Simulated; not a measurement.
# K2Si4O9: field gradients as cell or settings change, part 4 of 4

Aim: follow the field gradients at the nuclei of K2Si4O9 through further changes. The cell is a computed entry of the Materials Project. Its positions were relaxed in an earlier run. Planned: a check of accuracy; a check of chi_scale with ecutwfc with symmetry; a check of grid with lower_state_search with symmetry; z stretched by +3 %.

DFT, PBE, plane-wave PAW, default files, scalar-relativistic, as far as a step names no other. Earlier steps stand in the parts before.

## (5) Z stretched by +3 %

input.yaml

```yaml
crystal:
  lattice:
    - [4.9389048056, 0.0, 0.0]
    - [0.1345491764, 8.3453360826, 0.0]
    - [0.0675217786, 3.9185192812, 11.8174074923]
  atoms:
    - { symbol: K, position: [0.7444155114, 0.5866168412, 0.3485824309] }
    - { symbol: K, position: [0.2555844886, 0.4133831588, 0.6514175691] }
    - { symbol: K, position: [0.2343763591, 0.9365061225, 0.1403666954] }
    - { symbol: K, position: [0.7656236409, 0.0634938775, 0.8596333046] }
    - { symbol: Si, position: [0.7124446848, 0.1831658061, 0.5540083605] }
    - { symbol: Si, position: [0.2017176112, 0.4417588226, 0.1455492393] }
    - { symbol: Si, position: [0.206731816, 0.1983533371, 0.3985220862] }
    - { symbol: Si, position: [0.2875553152, 0.8168341939, 0.4459916395] }
    - { symbol: Si, position: [0.793268184, 0.8016466629, 0.6014779138] }
    - { symbol: Si, position: [0.7982823888, 0.5582411774, 0.8544507607] }
    - { symbol: Si, position: [0.7027669796, 0.6713959357, 0.0629711312] }
    - { symbol: Si, position: [0.2972330204, 0.3286040643, 0.9370288688] }
    - { symbol: O, position: [0.7130019488, 0.647553027, 0.7182553958] }
    - { symbol: O, position: [0.8928212586, 0.2264534962, 0.4316327977] }
    - { symbol: O, position: [0.3850975992, 0.6080414379, 0.08974933] }
    - { symbol: O, position: [0.2869980512, 0.352446973, 0.2817446042] }
    - { symbol: O, position: [0.3944185353, 0.2068029298, 0.5062806625] }
    - { symbol: O, position: [0.1071787414, 0.7735465038, 0.5683672023] }
    - { symbol: O, position: [0.6055814647, 0.7931970702, 0.4937193375] }
    - { symbol: O, position: [0.7586526111, 0.696873647, 0.9227116594] }
    - { symbol: O, position: [0.6149024008, 0.3919585621, 0.91025067] }
    - { symbol: O, position: [0.2413473889, 0.303126353, 0.0772883406] }
    - { symbol: O, position: [0.8853858668, 0.5031292136, 0.1406533484] }
    - { symbol: O, position: [0.2429507605, 0.0205134119, 0.3714309544] }
    - { symbol: O, position: [0.1146141332, 0.4968707864, 0.8593466516] }
    - { symbol: O, position: [0.7664071435, 0.3001366459, 0.6301783528] }
    - { symbol: O, position: [0.7570492395, 0.9794865881, 0.6285690456] }
    - { symbol: O, position: [0.2335928565, 0.6998633541, 0.3698216472] }
    - { symbol: O, position: [0.2502465839, 0.1631812531, 0.9048648418] }
    - { symbol: O, position: [0.7497534161, 0.8368187469, 0.0951351582] }
kpoints:
  mp_grid: { grid: [4, 3, 2] }
scf:
  occupations: { method: fermi_dirac, width: 0.02 }
hamiltonian:
  xc: pbe
  pseudopotentials: { kind: paw }
output:
  forces: true
  stress: true
  populations: true
  efg:
    quadrupole_moments_barn: { K: 0.0603, O: -0.02558 }
    contact_densities: true
  write_density: true
  write_potential: true
  elf: true
  volumetric_format: npy
```

Launch:

```sh
$ dft run input.yaml --threads 1 --pin off --max-ram 3072MiB --backend cpu --events-out ev --progress --plain --runs-dir out
```

Standard output:

```text
Warning: RAYON_NUM_THREADS=1 ignored (pool sized by the plan → 1); use --threads N
Engine: dft, x86_64-unknown-linux-gnu
Pseudopotentials: kind: paw
Pseudopotential: K, paw, valence charge 9, recommended cutoff 420 eV (normal), K.paw
Pseudopotential: Si, paw, valence charge 4, recommended cutoff 420 eV (normal), Si.paw
Pseudopotential: O, paw, valence charge 6, recommended cutoff 420 eV (normal), O.paw
Functional definition: PBE
  parameter kappa = 0.804
  parameter beta = 0.06672455060314922
  exchange = pbe_x(kappa = kappa, mu = beta*pi^2/3)
  correlation = pbe_c(beta = beta)
Crystal: 30 atoms, lattice volume = 487.076 Å³
Basis set: ecut = 420 eV, 9541 PW (Γ), exchange–correlation on 72×120×180 points (8 copies of the dense FFT grid, shifted against one another)
Bands: 118, of which v1, the nominal top of the filled ones, is band 88 counted from 1 (87 counted from 0)
Symmetry: 2 space group operations
Space group: P-1 (ITA 2), of the structure as read, at distance tolerance 7.9e-5 Å
k-points: 14 of 24
Non-local potential: K, projectors of the file, l = 0: 3, l = 1: 2, l = 2: 2
Non-local potential: Si, projectors of the file, l = 0: 2, l = 1: 2, l = 2: 2
Non-local potential: O, projectors of the file, l = 0: 2, l = 1: 2, l = 2: 1
PAW form: soft (Blöchl's): semilocal exchange-correlation on the pseudo side does not see the compensation charge
PAW one-centre angular grid: K, 110 points (default); XC on 64 Gauss nodes
PAW one-centre angular grid: Si, 110 points (default); XC on 64 Gauss nodes
PAW one-centre angular grid: O, 110 points (default); XC on 64 Gauss nodes
Initial density: superposition of atomic densities (neutral atoms: chi_scale 0, normalization atom), corrected by the library's trained network
Initial wavefunctions: pseudopotential atomic-orbital guess
Functional: x = pbe(κ = 0.804, μ = 0.2195149727645171), c = pbe(β = 0.06672455060314922)
SCF iter   1: F=—  HF=-21485.876686 eV  |F-HF|=—  |Δ(HF+E_count)|=         —  Δρ=1.49e-3  dr2=1.18e-2  ethr=1.77e-3  ⟨swp⟩=6.6  Hψ=7803  notcnv=0  defer=169
preconditioner: auto → Resta (q_TF=auto, 2.303 Å⁻¹)  ε∞=2.9  [insulator: Δε(μ)=4.436 eV  Ē_g=15.909 eV  σ=0.020 eV  W_gap=1.00  n_scr=100 (ndim 8)  ℏωp=21.8 eV  f_vac=0.181  D(μ)=0.00/eV (n_scr^D=0)  ε∞_Penn≈2.9]
SCF iter   2: F=—  HF=-21485.881903 eV  |F-HF|=—  |Δ(HF+E_count)|=   5.22e-3  Δρ=8.48e-4  dr2=2.27e-3  ethr=6.72e-6  ⟨swp⟩=2.8  Hψ=3268  notcnv=0  defer=344
SCF iter   3: F=—  HF=-21485.882977 eV  |F-HF|=—  |Δ(HF+E_count)|=   1.07e-3  Δρ=3.47e-4  dr2=6.34e-4  ethr=1.29e-6  ⟨swp⟩=2.0  Hψ=2354  notcnv=0  defer=344
[... 2 lines left out ...]
SCF iter   6: F=—  HF=-21485.883794 eV  |F-HF|=—  |Δ(HF+E_count)|=   7.33e-7  Δρ=2.42e-5  dr2=2.63e-6  ethr=7.66e-9  ⟨swp⟩=2.0  Hψ=2446  notcnv=0  defer=344
SCF iter   7: F=—  HF=-21485.883794 eV  |F-HF|=—  |Δ(HF+E_count)|=   6.74e-8  Δρ=5.36e-6  dr2=1.67e-7  ethr=1.50e-9  ⟨swp⟩=2.0  Hψ=2387  notcnv=0  defer=344
SCF iter   8: F=-21485.883794 eV  HF=-21485.883794 eV  |F-HF|=4.50e-8  |Δ(HF+E_count)|=   4.66e-8  Δρ=3.97e-6  dr2=6.02e-8  ethr=5.68e-11  ⟨swp⟩=20.4  Hψ=14919  notcnv=0
SCF 1 converged in 8 iterations: F = -21485.883794 eV  dr2 = 6.02e-8
[... 75 lines left out ...]
            electrostatic potential = -1354.157710 V   contact ρ = 12802.683804 e/Å³
  atom   9  Si V_zz =    -1.005957   η = 0.0675   by run symmetry: allowed
            electrostatic potential = -1353.317050 V   contact ρ = 12801.798701 e/Å³
  atom  10  Si V_zz =    +1.015405   η = 0.7657   by run symmetry: allowed
            electrostatic potential = -1353.358891 V   contact ρ = 12801.810521 e/Å³
  atom  11  Si V_zz =    -5.113489   η = 0.1262   by run symmetry: allowed
            electrostatic potential = -1354.234857 V   contact ρ = 12802.727077 e/Å³
  atom  12  Si V_zz =    -5.113489   η = 0.1262   by run symmetry: allowed
            electrostatic potential = -1354.234857 V   contact ρ = 12802.727077 e/Å³
  atom  13  O  V_zz =   +10.270879   η = 0.3130   by run symmetry: allowed   C_q = -6.3528 MHz
            electrostatic potential = -617.730097 V   contact ρ = 2153.995890 e/Å³
  atom  14  O  V_zz =    +8.846194   η = 0.3332   by run symmetry: allowed   C_q = -5.4716 MHz
            electrostatic potential = -617.894628 V   contact ρ = 2154.601929 e/Å³
  atom  15  O  V_zz =    +9.104973   η = 0.1977   by run symmetry: allowed   C_q = -5.6316 MHz
            electrostatic potential = -617.973193 V   contact ρ = 2154.135049 e/Å³
  atom  16  O  V_zz =   +10.270879   η = 0.3130   by run symmetry: allowed   C_q = -6.3528 MHz
            electrostatic potential = -617.730097 V   contact ρ = 2153.995890 e/Å³
  atom  17  O  V_zz =    +9.221268   η = 0.1865   by run symmetry: allowed   C_q = -5.7036 MHz
            electrostatic potential = -617.866333 V   contact ρ = 2154.275143 e/Å³
  atom  18  O  V_zz =    +8.846194   η = 0.3332   by run symmetry: allowed   C_q = -5.4716 MHz
            electrostatic potential = -617.894628 V   contact ρ = 2154.601929 e/Å³
  atom  19  O  V_zz =    +9.221268   η = 0.1865   by run symmetry: allowed   C_q = -5.7036 MHz
            electrostatic potential = -617.866333 V   contact ρ = 2154.275143 e/Å³
  atom  20  O  V_zz =    +9.028486   η = 0.4367   by run symmetry: allowed   C_q = -5.5843 MHz
            electrostatic potential = -617.943874 V   contact ρ = 2154.774485 e/Å³
  atom  21  O  V_zz =    +9.104973   η = 0.1977   by run symmetry: allowed   C_q = -5.6316 MHz
            electrostatic potential = -617.973193 V   contact ρ = 2154.135049 e/Å³
  atom  22  O  V_zz =    +9.028486   η = 0.4367   by run symmetry: allowed   C_q = -5.5843 MHz
            electrostatic potential = -617.943874 V   contact ρ = 2154.774485 e/Å³
  atom  23  O  V_zz =    +8.834943   η = 0.3363   by run symmetry: allowed   C_q = -5.4646 MHz
            electrostatic potential = -617.966236 V   contact ρ = 2154.492995 e/Å³
  atom  24  O  V_zz =    +8.646580   η = 0.3588   by run symmetry: allowed   C_q = -5.3481 MHz
            electrostatic potential = -617.884640 V   contact ρ = 2154.548379 e/Å³
  atom  25  O  V_zz =    +8.834943   η = 0.3363   by run symmetry: allowed   C_q = -5.4646 MHz
            electrostatic potential = -617.966236 V   contact ρ = 2154.492995 e/Å³
  atom  26  O  V_zz =    +4.575402   η = 0.1606   by run symmetry: allowed   C_q = -2.8300 MHz
            electrostatic potential = -619.950813 V   contact ρ = 2157.013950 e/Å³
  atom  27  O  V_zz =    +8.646580   η = 0.3588   by run symmetry: allowed   C_q = -5.3481 MHz
            electrostatic potential = -617.884640 V   contact ρ = 2154.548379 e/Å³
  atom  28  O  V_zz =    +4.575402   η = 0.1606   by run symmetry: allowed   C_q = -2.8300 MHz
            electrostatic potential = -619.950813 V   contact ρ = 2157.013950 e/Å³
  atom  29  O  V_zz =    +4.424897   η = 0.2589   by run symmetry: allowed   C_q = -2.7369 MHz
            electrostatic potential = -620.026529 V   contact ρ = 2156.914634 e/Å³
  atom  30  O  V_zz =    +4.424897   η = 0.2589   by run symmetry: allowed   C_q = -2.7369 MHz
            electrostatic potential = -620.026529 V   contact ρ = 2156.914634 e/Å³
--- Band table (eV; the first three rows and the last of 14) ---
[... 4 lines left out ...]
--- Löwdin populations: 30 sites ---
  site symbol       q [e]
     0      K      8.1349
     1      K      8.1349
     2      K      8.1349
     3      K      8.1349
     4     Si      2.3607
     5     Si      2.2542
     6     Si      2.2557
     7     Si      2.3607
     8     Si      2.2557
     9     Si      2.2542
    10     Si      2.3573
    11     Si      2.3573
    12      O      6.7869
    13      O      6.8069
    14      O      6.8049
    15      O      6.7869
    16      O      6.8100
    17      O      6.8069
    18      O      6.8100
    19      O      6.8014
    20      O      6.8049
    21      O      6.8014
    22      O      6.8056
    23      O      6.7966
    24      O      6.8056
    25      O      6.9438
    26      O      6.7966
    27      O      6.9438
    28      O      6.9422
    29      O      6.9422
  spilling = 0.011408 (of n_electrons = 176.000000)
```

Wall time 62 s (1 thread of an x86-64 CPU, shared host); peak memory 1.1 GiB.

State: gap on the mesh 4.45 eV, largest force 0.819 eV/Å, pressure -1.9 GPa.

Beside the values of step 1 (V_zz in 10²¹ V/m²; 11 of 15 rows, with the four largest changes of size):

```
site   atoms  V_zz, PBE relaxed  V_zz, changed cell  η, PBE relaxed  η, changed cell
  K1    1, 2              -2.46               -2.64            0.69             0.71
  K3    3, 4               1.65                1.44            0.20             0.65
 Si5    5, 8              -4.98               -4.89            0.07             0.20
 Si6   6, 10              -0.48                1.02            0.73             0.77
 Si7    7, 9              -0.40               -1.01            0.43             0.07
Si11  11, 12              -5.00               -5.11            0.10             0.13
 O13  13, 16               9.17               10.27            0.33             0.31
 O14  14, 18               8.54                8.85            0.33             0.33
 O15  15, 21               8.92                9.10            0.19             0.20
 O20  20, 22               8.34                9.03            0.44             0.44
 O26  26, 28               4.01                4.58            0.18             0.16
```

The sizes of the gradients above 0.15 moved by 6 % in the median, over a factor of two at the site that moves most (small gradients counted from 0.15; Si7, -0.40 to -1.01), with a change of sign at Si6.

The atoms are carried along with the cell, so bond lengths change with it.

Density in a lattice plane of the grid's cell (edges 8.35 and 12.45 Å, at 0.234 of the third edge), which holds K and Si and O.

Ten even steps from '0' (0.00 e/Å³) to '9' (6.31 e/Å³):
```
0032100000000000
0079200110000000
0002100131000000
0000000000000000
0000000000000000
0000013200000000
0000016620000000
0000001310001000
0000000000001100
0001000000000000
0000000000000000
8410000000273002
7710110000196101
0000166000000000
0000025100000000
0000001000000022
4000000000000046
3000582001100014
0000283000000000
0000010000000000
```
Columns run along the first of these edges and rows up along the second, over one cell in 16 and 20 even steps from the bottom left corner. Atoms in the plane (fractional): K at (0.41, 0.65), K at (0.94, 0.14), Si at (0.20, 0.40), O at (0.30, 0.08), O at (0.02, 0.37), O at (0.70, 0.37), O at (0.16, 0.90).

ELF in the same plane.

Ten even steps from ' ' (0.00) to '@' (0.88):
```
==@@@@@@**....--::              
==%%%%==@@--==@@%%##::          
..++@@@@%%==--%%@@@@**..        
  ..--++--..  ==%%%%++..        
          ::==..  ..            
        --@@@@@@**              
        ..@@%%##@@::  ++**++..  
  ..--::  --@@@@@@::..%%@@%%++  
  ::**%%**    ==--    **%%@@**..
  ..++%%##++        ..::++##==..
**++::++**--    ..++####==..::**
**@@**::  ..      ##@@##@@++==@@
%%##%%..##%%##--  ==@@##%%##..##
%%@@++..%%%%%%%%::  ==%%%%**....
  ..    ++%%%%@@==    ..    ....
##        --##**::..      **@@@@
@@++  **##**::::::**++::  %%@@##
@@##  %%@@**@@--==%%%%##  ::@@@@
++..  --%%**%%++..**%%##--  ..**
  ::++----%%##::    --==..      
```
Columns run along the first of these edges and rows up along the second, over one cell in 16 and 20 even steps from the bottom left corner. Atoms in the plane (fractional): K at (0.41, 0.65), K at (0.94, 0.14), Si at (0.20, 0.40), O at (0.30, 0.08), O at (0.02, 0.37), O at (0.70, 0.37), O at (0.16, 0.90).

Both are smooth fields of the valence electrons: close to the nuclei they are not physical.

The highest ELF values outside the cores: 0.87 beside O, off the lines to its neighbours, 0.7 Å from O; 0.87 in the shell around O, 0.6 Å from O; 0.86 on the O–Si line, 0.7 Å from O.

## (6) Spectra that follow from step 5

These are for the changed cell of step 5 (z stretched by +3 %, ions not relaxed; gap on the mesh 4.45 eV, largest force 0.819 eV/Å, pressure -1.9 GPa).

¹⁷O (I = 5/2, Q = -25.58 mb) in zero field: pure quadrupole lines, for atoms at rest; the first 18 of 19. Strengths are squared matrix elements for a powder, against the strongest line of the same site.

```
site  count  line (MHz)  strength
 O13      2        1.05      1.00
 O13      2        1.87      0.68
 O14      2       0.915      1.00
 O14      2        1.61      0.69
 O15      2       0.880      1.00
 O15      2        1.68      0.65
 O17      2       0.887      1.00
 O17      2        1.70      0.65
 O20      2       0.996      1.00
 O20      2        1.62      0.73
 O20      2        2.61      0.03
 O23      2       0.915      1.00
 O23      2        1.60      0.69
 O24      2       0.908      1.00
 O24      2        1.57      0.70
 O26      2       0.436      1.00
 O26      2       0.845      0.64
 O29      2       0.440      1.00
```

## (7) Summary of results

What follows sums up all 4 parts.

| quantity | value |
| --- | --- |
| state (step 1) | gap on the mesh 4.60 eV, largest force 0.022 eV/Å, pressure 1.4 GPa |
| V_zz by site, step 1 (10²¹ V/m²) | O13 9.17, Si11 -5.00, K1 -2.46 (the largest of each element) |
| largest C_Q in size, step 1 | 5.67 MHz, ¹⁷O at O13 |
| step 2 (accuracy = low) against step 1 | less than 0.1 % at any site; coarse settings |
| step 3 (scf.initial_density.chi_scale = 0.0, basis.ecutwfc = 550 eV, crystal.symmetry = detect: false) against step 1 | 0.2 % in the median, 0.3 % at the site that moves most (small gradients counted from 0.15; O20, 8.339 to 8.362) |
| step 4 (kpoints.mp_grid.grid = [6, 4, 3], scf.lower_state_search = light, crystal.symmetry = detect: false) against step 1 | less than 0.1 % at any site |
| step 5 (z stretched by +3 %) against step 1 | 6 % in the median, over a factor of two at the site that moves most (small gradients counted from 0.15; Si7, -0.40 to -1.01), with a change of sign at Si6 |

In words: Site O13 (2 Si at 1.63 Å, angle 142°; also 1 K at 3.28 Å) carries the largest gradient. 

These are semilocal Kohn-Sham gaps, which aren't the measured quantity. Such gaps usually fall short of the measured ones.
